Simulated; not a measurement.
**LaAl: a trial structure relaxed**

The task: take a trial cell of LaAl to zero force and stress.

Program: an electronic-structure code. Level of theory: DFT PBE, scalar-relativistic, plane waves, PAW. These are calculated values, not measurements.

1 further run of the same task is left out (it didn't finish).

**1. The starting structure**

It takes space group Fd-3m (No. 227, cubic). The conventional cell has a = 7.602 Å, b = 7.602 Å, c = 7.602 Å, α = 90.00°, β = 90.00°, γ = 90.00°. Around La (site symmetry -43m) lie 4 La at 3.29 Å and 4 Al at 3.29 Å. Al (site symmetry -43m) has 4 La at 3.29 Å and 4 Al at 3.29 Å as nearest neighbours.

Coordinates:

```cif
data_structure
_symmetry_space_group_name_H-M 'P 1'
_symmetry_Int_Tables_number 1
_cell_length_a 5.3751
_cell_length_b 5.3751
_cell_length_c 5.3751
_cell_angle_alpha 60.000
_cell_angle_beta 60.000
_cell_angle_gamma 60.000
_cell_volume 109.81
loop_
_atom_site_label
_atom_site_type_symbol
_atom_site_fract_x
_atom_site_fract_y
_atom_site_fract_z
_atom_site_occupancy
La1 La 0.25000 0.25000 0.25000 1
La2 La 0.00000 0.00000 0.00000 1
Al1 Al 0.75000 0.75000 0.75000 1
Al2 Al 0.50000 0.50000 0.50000 1
```

Recipe of the guess: species swapped into a database cell of LiAl (Fd-3m, No. 227), with La on the Li sites. Its size is a rough estimate.

**2. Probe: one point on a coarse mesh**

Input file input.yaml:

```yaml
crystal:
  lattice:
    - [0.0, 3.80080227, 3.80080227]
    - [3.80080227, 0.0, 3.80080227]
    - [3.80080227, 3.80080227, 0.0]
  atoms:
    - { symbol: La, position: [0.25, 0.25, 0.25] }
    - { symbol: La, position: [0.0, 0.0, 0.0] }
    - { symbol: Al, position: [0.75, 0.75, 0.75] }
    - { symbol: Al, position: [0.5, 0.5, 0.5] }
basis:
  ecutwfc: 420
kpoints:
  mp_grid: { grid: [4, 4, 4] }
hamiltonian:
  xc: pbe
scf:
  occupations: { method: gaussian, width: 0.1 }
  lower_state_search: "off"
output:
  forces: true
  stress: true
  eigenvalues: true
```

Command:

```console
> dft run input.yaml --threads 1 --pin off --max-ram 2048MiB --backend cpu --events-out ev --progress --plain --runs-dir out
```

What it wrote, cut to the lines that bear on the results:

```text
[...]
SCF converged after 6 iterations
Free energy (F): -13574.849275 eV
[...]
E sigma→0 (E₀):  -13574.828171 eV
Entropy (-TS):   -0.042207 eV (-10.552 meV/atom)
Fermi energy:    9.621525 eV
[...]
--- Forces (eV/Å), atoms counted from 1 ---
  atom   1  La    -0.00000000     0.00000000     0.00000000
  atom   2  La     0.00000000     0.00000000    -0.00000000
  atom   3  Al     0.00000000    -0.00000000     0.00000000
  atom   4  Al     0.00000000     0.00000000     0.00000000
[...]
--- Stress (GPa, compression-positive) ---
       -1.790928       0.000000       0.000000
       -0.000000      -1.790928       0.000000
       -0.000000      -0.000000      -1.790928
  P = ⅓ Tr σ = -1.7909 GPa (-17.909 kbar)
--- Band table (eV; the first three rows and the last of 8) ---
  k-point 0: bands = ["-23.3179", "-22.7997", "-7.3651", "-7.3651", "-7.3651", "-6.4244", "-6.4244", "-6.4244", "2.8686", "8.3258", "8.3258", "8.3258", "8.7488", "8.7776", "8.7776", "9.7921", "9.7921", "9.7921", "11.1129", "11.3371", "11.3371", "11.3371"]
[...]
```

It took 1.8 s on 1 thread of Intel Xeon Platinum 8488C (Sapphire Rapids), shared host; peak memory 0.4 GiB.

Read-out: pressure -1.8 GPa, largest force 0.00 eV/Å, gap on this mesh none (metal). The relaxation goes to the converged mesh at once.

**3. Relaxation on the finer mesh**

input.yaml: that of step 2 with these lines changed.

```diff
@@ -13,3 +13,3 @@
 kpoints:
-  mp_grid: { grid: [4, 4, 4] }
+  mp_grid: { grid: [10, 10, 10] }
 hamiltonian:
@@ -18,3 +18,2 @@
   occupations: { method: gaussian, width: 0.1 }
-  lower_state_search: "off"
 output:
@@ -23 +22,10 @@
   eigenvalues: true
+  write_density: true
+  write_potential: true
+  elf: true
+  volumetric_format: npy
+relax:
+  adjacent_minimum: "off"
+  f_tol: 0.01
+  max_steps: 80
+  cell: { stress_tol: 0.05 }
```

Command:

```console
> dft run input.yaml --threads 1 --pin off --max-ram 2048MiB --backend cpu --events-out ev --progress --plain --runs-dir out
```

What it wrote:

```text
Warning: RAYON_NUM_THREADS=1 ignored (pool sized by the plan → 1); use --threads N
Engine: dft, x86_64-unknown-linux-gnu
Pseudopotentials: kind: paw
Pseudopotential: La, paw, valence charge 11, recommended cutoff 420 eV (normal), La.paw
Pseudopotential: Al, paw, valence charge 3, recommended cutoff 420 eV (normal), Al.paw
Functional definition: PBE
  parameter kappa = 0.804
  parameter beta = 0.06672455060314922
  exchange = pbe_x(kappa = kappa, mu = beta*pi^2/3)
  correlation = pbe_c(beta = beta)
Crystal: 4 atoms, lattice volume = 109.814 Å³
Basis set: ecut = 420 eV, 2109 PW (Γ), exchange–correlation on 72×72×72 points (8 copies of the dense FFT grid, shifted against one another)
Bands: 18, of which v1, the nominal top of the filled ones, is band 14 counted from 1 (13 counted from 0)
Symmetry: 48 space group operations
Space group: Fd-3m (ITA 227), of the structure as read, at distance tolerance 4.8e-5 Å
k-points: 47 of 1000
Non-local potential: La, projectors of the file, l = 0: 3, l = 1: 2, l = 2: 2, l = 3: 3
Non-local potential: Al, projectors of the file, l = 0: 2, l = 1: 2, l = 2: 1
PAW form: soft (Blöchl's): semilocal exchange-correlation on the pseudo side does not see the compensation charge
PAW one-centre angular grid: La, 590 points (default); XC on 64 Gauss nodes
PAW one-centre angular grid: Al, 110 points (default); XC on 64 Gauss nodes
Initial density: superposition of atomic densities (neutral atoms: chi_scale 0, normalization atom), corrected by the library's trained network
Initial wavefunctions: pseudopotential atomic-orbital guess
Functional: x = pbe(κ = 0.804, μ = 0.2195149727645171), c = pbe(β = 0.06672455060314922)
SCF iter   1: F=—  HF=-13574.853037 eV  |F-HF|=—  |Δ(HF+E_count)|=         —  Δρ=1.91e-3  dr2=3.07e-3  ethr=1.77e-3  ⟨swp⟩=5.1  Hψ=9563  notcnv=0
automatic band count: the SCF goes on with 22 bands, as 18 were too few: the levels above may hold too much charge
preconditioner: auto → Kerker (q_TF=auto, 2.173 Å⁻¹)  [metal: Δε(μ)=0.001 eV  Ē_g=10.589 eV  σ=0.100 eV  W_gap=0.01  n_scr=14 (ndim 8)  ℏωp=17.4 eV  f_vac=0.000  D(μ)=9.22/eV (n_scr^D=112)]
SCF iter   2: F=—  HF=-13574.850761 eV  |F-HF|=—  |Δ(HF+E_count)|=   2.28e-3  Δρ=1.08e-3  dr2=8.77e-4  ethr=1.10e-5  ⟨swp⟩=2.1  Hψ=2150  notcnv=0  defer=13
SCF iter   3: F=—  HF=-13574.850853 eV  |F-HF|=—  |Δ(HF+E_count)|=   9.21e-5  Δρ=2.15e-4  dr2=4.02e-5  ethr=3.13e-6  ⟨swp⟩=2.4  Hψ=1626  notcnv=0  defer=14
SCF iter   4: F=—  HF=-13574.850921 eV  |F-HF|=—  |Δ(HF+E_count)|=   6.80e-5  Δρ=6.71e-5  dr2=2.86e-6  ethr=1.44e-7  ⟨swp⟩=2.4  Hψ=1636  notcnv=0  defer=15
iter 5 did not close the SCF: its close was put off for the readings that it lacked (scf_convergence_deferred on its scf_iter line)
SCF iter   5: F=-13574.850922 eV  HF=-13574.850922 eV  |F-HF|=1.27e-8  |Δ(HF+E_count)|=   1.27e-6  Δρ=6.99e-6  dr2=7.19e-8  ethr=1.02e-8  ⟨swp⟩=2.0  Hψ=1560  notcnv=0  defer=15
SCF iter   6: F=-13574.850922 eV  HF=-13574.850922 eV  |F-HF|=7.46e-11  |Δ(HF+E_count)|=   1.02e-8  Δρ=1.97e-6  dr2=3.10e-9  ethr=2.57e-10  ⟨swp⟩=12.8  Hψ=7931  notcnv=0
SCF 1 converged in 6 iterations: F = -13574.850922 eV  dr2 = 3.10e-9
relax step   1: F+E_penalty+E_count = -13574.85092214 eV  Δ(F+E_penalty+E_count) = +0.000e0 eV  max|allowed force component| = 1.272e-17 eV/Å  Δτ_max = 0.0000 Å  P = -2.265 GPa  Ω = 109.814 Å³  (6 SCF iters, dr2 threshold 1.00e-7 eV, accepted)
Crystal: 4 atoms, lattice volume = 103.642 Å³
Basis set: ecut = 420 eV, 2085 PW (Γ), exchange–correlation on 72×72×72 points (8 copies of the dense FFT grid, shifted against one another)
Bands: 22, of which v1, the nominal top of the filled ones, is band 14 counted from 1 (13 counted from 0)
Initial density: handed on by an earlier stage of this run
Initial wavefunctions: those handed on with the density
iter 1 solved again at ethr=5.64e-5 eV; its pass at ethr=3.10e-3 eV (dr2=1.58e-2 eV) is discarded
SCF iter   1: F=—  HF=-13574.904003 eV  |F-HF|=—  |Δ(HF+E_count)|=         —  Δρ=2.73e-3  dr2=1.59e-2  ethr=5.64e-5  ⟨swp⟩=1.0  Hψ=7593  notcnv=0
preconditioner: auto → Kerker (q_TF=auto, 2.194 Å⁻¹)  [metal: Δε(μ)=0.003 eV  Ē_g=10.703 eV  σ=0.100 eV  W_gap=0.02  n_scr=14 (ndim 8)  ℏωp=17.9 eV  f_vac=0.000  D(μ)=9.31/eV (n_scr^D=112)]
SCF iter   2: F=—  HF=-13574.900495 eV  |F-HF|=—  |Δ(HF+E_count)|=   3.51e-3  Δρ=1.60e-3  dr2=5.46e-3  ethr=5.64e-5  ⟨swp⟩=1.0  Hψ=1034  notcnv=0
SCF iter   3: F=—  HF=-13574.898633 eV  |F-HF|=—  |Δ(HF+E_count)|=   1.86e-3  Δρ=2.11e-4  dr2=2.94e-5  ethr=1.95e-5  ⟨swp⟩=2.0  Hψ=1343  notcnv=0
SCF iter   4: F=—  HF=-13574.898703 eV  |F-HF|=—  |Δ(HF+E_count)|=   7.01e-5  Δρ=6.99e-5  dr2=3.70e-6  ethr=1.05e-7  ⟨swp⟩=2.2  Hψ=1743  notcnv=0
SCF iter   5: F=-13574.898702 eV  HF=-13574.898702 eV  |F-HF|=1.34e-7  |Δ(HF+E_count)|=   1.11e-6  Δρ=1.31e-5  dr2=2.33e-7  ethr=1.43e-9  ⟨swp⟩=10.3  Hψ=8814  notcnv=0
SCF 2 converged in 5 iterations: F = -13574.898702 eV  dr2 = 2.33e-7
relax step   2: F+E_penalty+E_count = -13574.89870158 eV  Δ(F+E_penalty+E_count) = -4.778e-2 eV  max|allowed force component| = 1.287e-16 eV/Å  Δτ_max = 0.0000 Å  P = -0.082 GPa  Ω = 103.642 Å³  energy of the carried Pulay correction = +7.740e-4 eV  (5 SCF iters, dr2 threshold 4.00e-7 eV, accepted)
Crystal: 4 atoms, lattice volume = 103.423 Å³
iter 1 solved again at ethr=7.44e-8 eV; its pass at ethr=3.10e-3 eV (dr2=2.08e-5 eV) is discarded
SCF iter   1: F=—  HF=-13574.898729 eV  |F-HF|=—  |Δ(HF+E_count)|=         —  Δρ=1.11e-4  dr2=2.43e-5  ethr=7.44e-8  ⟨swp⟩=2.1  Hψ=7260  notcnv=0
preconditioner: auto → Kerker (q_TF=auto, 2.194 Å⁻¹)  [metal: Δε(μ)=0.001 eV  Ē_g=10.673 eV  σ=0.100 eV  W_gap=0.01  n_scr=14 (ndim 8)  ℏωp=17.9 eV  f_vac=0.000  D(μ)=9.31/eV (n_scr^D=112)]
SCF iter   2: F=—  HF=-13574.898785 eV  |F-HF|=—  |Δ(HF+E_count)|=   5.58e-5  Δρ=6.42e-5  dr2=8.34e-6  ethr=7.44e-8  ⟨swp⟩=1.0  Hψ=1034  notcnv=0
SCF iter   3: F=—  HF=-13574.898782 eV  |F-HF|=—  |Δ(HF+E_count)|=   3.45e-6  Δρ=8.57e-6  dr2=7.16e-8  ethr=2.98e-8  ⟨swp⟩=2.0  Hψ=1348  notcnv=0
SCF iter   4: F=-13574.898782 eV  HF=-13574.898782 eV  |F-HF|=3.55e-9  |Δ(HF+E_count)|=   4.62e-9  Δρ=1.84e-6  dr2=5.22e-9  ethr=6.00e-11  ⟨swp⟩=9.9  Hψ=7599  notcnv=0
SCF 3 converged in 4 iterations: F = -13574.898782 eV  dr2 = 5.22e-9
relax step   3: F+E_penalty+E_count = -13574.89878153 eV  Δ(F+E_penalty+E_count) = -7.995e-5 eV  max|allowed force component| = 1.211e-16 eV/Å  Δτ_max = 0.0000 Å  P = +0.006 GPa  Ω = 103.423 Å³  energy of the carried Pulay correction = +8.022e-4 eV  (4 SCF iters, dr2 threshold 1.68e-8 eV, accepted)
Initial wavefunctions: pseudopotential atomic-orbital guess (no wavefunctions were taken with the density)
iter 1 solved again at ethr=8.67e-8 eV; its pass at ethr=3.10e-3 eV (dr2=2.43e-5 eV) is discarded
SCF iter   1: F=—  HF=-13574.898078 eV  |F-HF|=—  |Δ(HF+E_count)|=         —  Δρ=2.78e-5  dr2=1.01e-7  ethr=8.67e-8  ⟨swp⟩=3.3  Hψ=8204  notcnv=0
SCF iter   2: F=—  HF=-13574.898140 eV  |F-HF|=—  |Δ(HF+E_count)|=   6.17e-5  Δρ=1.48e-5  dr2=2.81e-8  ethr=3.61e-10  ⟨swp⟩=2.0  Hψ=1688  notcnv=0
SCF iter   3: F=—  HF=-13574.898140 eV  |F-HF|=—  |Δ(HF+E_count)|=   2.52e-7  Δρ=1.06e-6  dr2=8.25e-10  ethr=1.00e-10  ⟨swp⟩=2.0  Hψ=1716  notcnv=0
SCF iter   4: F=-13574.898140 eV  HF=-13574.898140 eV  |F-HF|=1.46e-11  |Δ(HF+E_count)|=  4.66e-10  Δρ=1.20e-7  dr2=2.34e-11  ethr=1.00e-12  ⟨swp⟩=6.9  Hψ=6030  notcnv=0
SCF 4 converged in 4 iterations: F = -13574.898140 eV  dr2 = 2.34e-11
relax step   4: F+E_penalty+E_count = -13574.89814002 eV  Δ(F+E_penalty+E_count) = +6.415e-4 eV  max|allowed force component| = 1.424e-16 eV/Å  Δτ_max = 0.0000 Å  P = -0.001 GPa  Ω = 103.423 Å³  stress off target by 1.12e-3 GPa  SCF on the basis re-selected at this cell (its energy is not comparable with the rows above)  (4 SCF iters)
basis re-selected at this cell: Δ(F+E_penalty+E_count) = +6.415e-4 eV, ΔP = -0.007 GPa vs the last step (what re-selecting the basis moved, of the pressure what is left beyond the Pulay correction that the steps carried, after the strain that the cell walked since its last selection, with what the two solves' SCF thresholds leave and, on support functions, any second-order correction that the steps lacked; it is no measure of the basis error at this ecutwfc). This SCF's stress stands 1.12e-3 GPa from its target on what of the cell is left free (relax.cell.stress_tol is 5.00e-2 GPa) and its largest allowed force component is 1.42e-16 eV/Å (relax.f_tol is 1.00e-2 eV/Å): within both
SCF converged after 4 iterations
Free energy (F): -13574.898140 eV
Harris-Foulkes:  -13574.898140 eV  (|F-HF|=1.46e-11)
Internal energy: -13574.851573 eV  (E = F + TS)
E sigma→0 (E₀):  -13574.874856 eV
Entropy (-TS):   -0.046567 eV (-11.642 meV/atom)
Fermi energy:    10.375614 eV
--- Per-component energies (eV) ---
  E_band       = -65.700809
  E_kinetic    = 432.631220
  E_local      = -775.186167  (includes V_loc(G=0)·N_el)
  E_nonlocal   = 211.718324
  E_hartree    = 275.994045
  E_xc         = -358.092011
  E_vxc        = -353.226049  (∫ρ·V_xc dr)
  E_paw        = -11767.322338  (= ΣΔE_a)
  E_vpaw       = -133.626349  (= ΣTr[D̂ρ^β])
  E_aug_tail   = -0.000004  (compensation charges beyond the density's cutoff)
  E_ewald      = -1594.594642
  E_smearing   = -0.046567  (= −TS)
  E_closure    = 0.000000  (closes the sum)
  Σ components = -13574.898140   (vs F -13574.898140, Δ=0.00e0)
--- Forces (eV/Å), atoms counted from 1 ---
  atom   1  La     0.00000000     0.00000000     0.00000000
  atom   2  La    -0.00000000    -0.00000000    -0.00000000
  atom   3  Al     0.00000000     0.00000000     0.00000000
  atom   4  Al    -0.00000000    -0.00000000    -0.00000000
  max |Σ_I F_I| component: 2.27e-17 eV/Å
--- Stress (GPa, compression-positive) ---
       -0.001123      -0.000000       0.000000
       -0.000000      -0.001123      -0.000000
        0.000000      -0.000000      -0.001123
  P = ⅓ Tr σ = -0.0011 GPa (-0.011 kbar)
--- Band table (eV; the first three rows and the last of 47) ---
  k-point 0: bands = ["-22.4905", "-21.8550", "-6.5929", "-6.5929", "-6.5929", "-5.5224", "-5.5224", "-5.5224", "3.3932", "8.9278", "8.9278", "8.9278", "9.3779", "9.3779", "9.6444", "10.5805", "10.5805", "10.5805", "12.0032", "12.2008", "12.2008", "12.2008"]
  k-point 1: bands = ["-22.4795", "-21.8673", "-6.6099", "-6.6099", "-6.5998", "-5.5196", "-5.5025", "-5.5025", "3.5043", "8.4111", "8.6294", "8.6294", "9.8239", "9.8239", "10.1782", "10.3109", "10.5374", "10.5374", "12.0553", "12.1497", "12.1497", "12.2041"]
  k-point 2: bands = ["-22.4482", "-21.9016", "-6.6517", "-6.6517", "-6.6212", "-5.5071", "-5.4530", "-5.4530", "3.8101", "7.7041", "8.3284", "8.3284", "9.6712", "10.3979", "10.3979", "10.5470", "10.5470", "11.2053", "12.0908", "12.0908", "12.0981", "12.2131"]
  k-point 46: bands = ["-22.1809", "-22.1809", "-6.9249", "-6.9249", "-6.0621", "-6.0621", "-5.1584", "-5.1584", "5.3469", "5.3469", "8.6377", "8.6377", "10.0629", "10.0629", "10.9868", "10.9868", "11.7483", "11.7483", "11.9781", "11.9781", "12.1067", "12.1067"]
--- Relaxed structure (3 steps of the walk, 3 accepted, 1 SCFs on fresh bases) ---
  F+E_penalty+E_count = -13574.89814002 eV   max|allowed force component| = 1.424e-16 eV/Å   (the final SCF, on the basis selected at the relaxed cell)
  cell:  # Å, volume = 103.4232 Å³
    - [-4.9679877320732e-34, 3.725597459157877, 3.725597459157877]
    - [3.725597459157877, 3.5667604230269127e-34, 3.725597459157877]
    - [3.725597459157877, 3.725597459157877, 4.203681927138862e-34]
  atoms:
    - { symbol: La, position: [0.25, 0.25, 0.25] }
    - { symbol: La, position: [-2.4601821050114823e-35, 2.2111123779871888e-35, 9.480319576636606e-35] }
    - { symbol: Al, position: [0.7500000000000001, 0.7500000000000001, 0.7500000000000001] }
    - { symbol: Al, position: [0.5, 0.5, 0.5] }
```

It took 25 s on 1 thread of Intel Xeon Platinum 8488C (Sapphire Rapids), shared host; peak memory 0.47 GiB.

Step by step:

| step | energy from step 1 (eV/cell) | largest force component (eV/Å) | pressure (GPa) | volume (Å³) |
| --- | --- | --- | --- | --- |
| 1 | 0.0000 | 0.0000 | -2.26 | 109.81 |
| 2 | -0.0478 | 0.0000 | -0.08 | 103.64 |
| 3 | -0.0479 | 0.0000 | 0.01 | 103.42 |
| 4 | -0.0472 | 0.0000 | 0.00 | 103.42 |

Step 1 is the start. Step 4 repeats the geometry before it on a plane-wave basis chosen anew for that cell, so its energy need not be comparable with the rows above.

Lengths and angles in the start's conventional setting:

|  | before | after | change |
| --- | --- | --- | --- |
| a (Å) | 7.602 | 7.451 | -2.0 % |
| b (Å) | 7.602 | 7.451 | -2.0 % |
| c (Å) | 7.602 | 7.451 | -2.0 % |
| volume (Å³/atom) | 27.45 | 25.86 | -5.8 % |
| shortest distance (Å) | 3.292 | 3.226 | -2.0 % |
| space group (0.01 Å) | Fd-3m | Fd-3m | same |

The run keeps the 48 symmetry operations of the start, so it could not have lowered the symmetry.

Axes a, b and c in the maps are those of this run's conventional cell (a, b, c = 7.451, 7.451, 7.451 Å).

Density in a lattice plane of the grid's cell (edges 7.45 and 7.45 Å, at 0.000 of the third edge), which holds La and Al.

Ten even steps from ' ' (0.07 e/Å³) to '@' (1.63 e/Å³):
```
@@@@@@==..                              ..==@@@@
%%##++::                                  ::++##
--::..                                      ..::
                                                
                                                
                                                
                    ..::--::..                  
                  ::++##%%##++::                
                ..==@@@@@@@@@@==..              
                ..++@@@@%%@@@@++..              
                ..==@@@@@@@@@@==..              
                  ::++##%%##++::                
                    ..::--::..                  
                                                
                                                
                                                
--::..                                      ..::
%%##++::                                  ::++##
@@@@@@==..                              ..==@@@@
%%@@@@++..                              ..++@@@@
```
Columns run along the first of these edges and rows up along the second, over one cell in 24 and 20 even steps from the bottom left corner. Atoms in the plane (fractional): La at (0.00, 0.00), La at (0.50, 0.50), Al at (0.00, 0.50), Al at (0.50, 1.00).

ELF in the same plane.

Ten even steps from ' ' (0.02) to '@' (0.81):
```
--**@@%%--..--++##%%==      ==%%##++--..--%%@@**
@@@@@@++::..--++**%%%%**++**%%%%**++--..::++@@@@
****==::..::--==++**##%%%%%%##**++==--::..::==**
........::::------==++******++==------::::......
------------::----------------------::----------
****++==------::::..............::::------==++**
%%%%##**++==--::..::==******==::..::--==++**##%%
++**%%%%**++--..::++@@@@@@@@@@++::..--++**%%%%**
    ==%%##++--..--%%@@**--**@@%%--..--++##%%==  
##::::##%%**--..==@@%%::  ::%%@@==..--**%%##::::
    ==%%##++--..--%%@@**--**@@%%--..--++##%%==  
++**%%%%**++--..::++@@@@@@@@@@++::..--++**%%%%**
%%%%##**++==--::..::==******==::..::--==++**##%%
****++==------::::..............::::------==++**
------------::----------------------::----------
........::::------==++******++==------::::......
****==::..::--==++**##%%%%%%##**++==--::..::==**
@@@@@@++::..--++**%%%%**++**%%%%**++--..::++@@@@
--**@@%%--..--++##%%==      ==%%##++--..--%%@@**
  ::%%@@==..--**%%##::::##::::##%%**--..==@@%%::
```
Columns run along the first of these edges and rows up along the second, over one cell in 24 and 20 even steps from the bottom left corner. Atoms in the plane (fractional): La at (0.00, 0.00), La at (0.50, 0.50), Al at (0.00, 0.50), Al at (0.50, 1.00).

Both are smooth fields of the valence electrons: close to the nuclei they are not physical.

Outside the cores ELF peaks at 0.71 in the shell around Al, 1.0 Å from Al.

**4. Summary of results**

| quantity | value |
| --- | --- |
| symmetry at the end (tolerance 0.05 Å) | space group Fd-3m (No. 227) |
| conventional cell | a = 7.451 Å, b = 7.451 Å, c = 7.451 Å, α = 90.00°, β = 90.00°, γ = 90.00° |
| volume | 25.86 Å³/atom |
| energy over the elements | +0.08 eV/atom |
| gap on the mesh | none (metal) |

**Reading.** The space group Fd-3m (No. 227) is kept, and the volume per atom shrinks by 5.8 % from the first guess. With a positive formation energy it can't be a ground state. No finished test with a distortion of lower symmetry is shown, so the end may be a saddle point. Spin-orbit coupling is left out for La.
